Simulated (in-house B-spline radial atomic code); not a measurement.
# Sb²⁺: ionisation energy by several methods

How far do functionals differ on the ionisation energy of Sb²⁺? Each run solves Sb²⁺ and then the next ion ([Kr] 4d10 5s2).

Method: Dirac-Coulomb, several functionals; spherical all-electron atom at the radial basis limit. Code: in-house B-spline radial atomic code version 1.

## 1. The system

```
element       : antimony (Z = 51)
charge        : +2
electrons     : 49
configuration : [Kr] 4d10 5s2 5p1
nucleus       : Fermi, rms radius 4.680 fm
```

Outer shells as boxes (Hund's rule):

[Kr] 4d10 5s2 5p1
```
[Kr] core
4d [↑↓][↑↓][↑↓][↑↓][↑↓]
5s [↑↓]
5p [↑ ][  ][  ]
```

The boxes only draw the filling; these runs are spin-restricted and spherical.

## 2. PBE, a GGA

Settings, as recorded:

```ini
Z = 51
electrons = 49.0
configuration = [Kr] 4d10 5s2 5p1
hamiltonian = dirac
method = pbe,pbe
spin_polarised = False
nucleus = fermi
rms_radius = 4.6802
mass_number = 121
atomic_mass = 120.903811353
speed_of_light = 137.035999084
```

## 3. PW91, a GGA

Changes to the settings of step 2:

```diff
@@ -4,3 +4,3 @@
 hamiltonian = dirac
-method = pbe,pbe
+method = pw91,pw91
 spin_polarised = False
```

## 4. PBEsol, a GGA

Changes to the settings of step 3:

```diff
@@ -4,3 +4,3 @@
 hamiltonian = dirac
-method = pw91,pw91
+method = pbesol
 spin_polarised = False
```

## 5. RPBE, a GGA

Changes to the settings of step 4:

```diff
@@ -4,3 +4,3 @@
 hamiltonian = dirac
-method = pbesol
+method = rpbe,pbe
 spin_polarised = False
```

## 6. OLYP, a GGA

Changes to the settings of step 5:

```diff
@@ -4,3 +4,3 @@
 hamiltonian = dirac
-method = rpbe,pbe
+method = optx,lyp
 spin_polarised = False
```

## 7. LDA (PW92)

Changes to the settings of step 6:

```diff
@@ -4,3 +4,3 @@
 hamiltonian = dirac
-method = optx,lyp
+method = lda,pw
 spin_polarised = False
```

Q: The tabulated ionisation energy is 25.3235 eV (measured; NIST Atomic Spectra Database). What does each method give, and which comes nearest?

The runs gave:

| method | rung | total energy (hartree) | ΔSCF (eV) | with Breit, QED, recoil (eV) | −ε highest (eV) | corrected ΔSCF less tabulated (eV) |
| --- | --- | --- | --- | --- | --- | --- |
| LDA (PW92) | LDA | -6476.9167 | 24.807 | 24.796 | 20.124 (5p3/2) | -0.528 |
| PBE | GGA | -6482.4203 | 24.440 | 24.429 | 19.808 (5p3/2) | -0.894 |
| PW91 | GGA | -6483.3515 | 24.536 | 24.525 | 19.894 (5p3/2) | -0.799 |
| PBEsol | GGA | -6479.5934 | 24.472 | 24.462 | 19.849 (5p3/2) | -0.862 |
| RPBE | GGA | -6482.7586 | 24.296 | 24.285 | 19.692 (5p3/2) | -1.039 |
| OLYP | GGA | -6484.9620 | 24.126 | 24.115 | 19.518 (5p3/2) | -1.208 |

The tabulated ionisation energy is 25.3235 eV (measured; NIST Atomic Spectra Database). LDA (PW92) comes nearest (-0.528 eV) and OLYP is farthest (-1.208 eV, 4.8 %). PBE is off by -0.894 eV. Open shells are averaged (over orientations, and over spins where the run is restricted), while tables refer to the lowest levels. For the semilocal functionals minus the highest level recovers only 81 % of their own ΔSCF value, a mark of self-interaction.

**Sources of the measured values.**

From NIST Atomic Spectra Database: ionisation energy of Sb²⁺ 25.3235 eV.

Timing: 6 timed runs behind this took 1.9 to 2.1 s of wall time each (median 2 s), on one thread (processor not recorded).
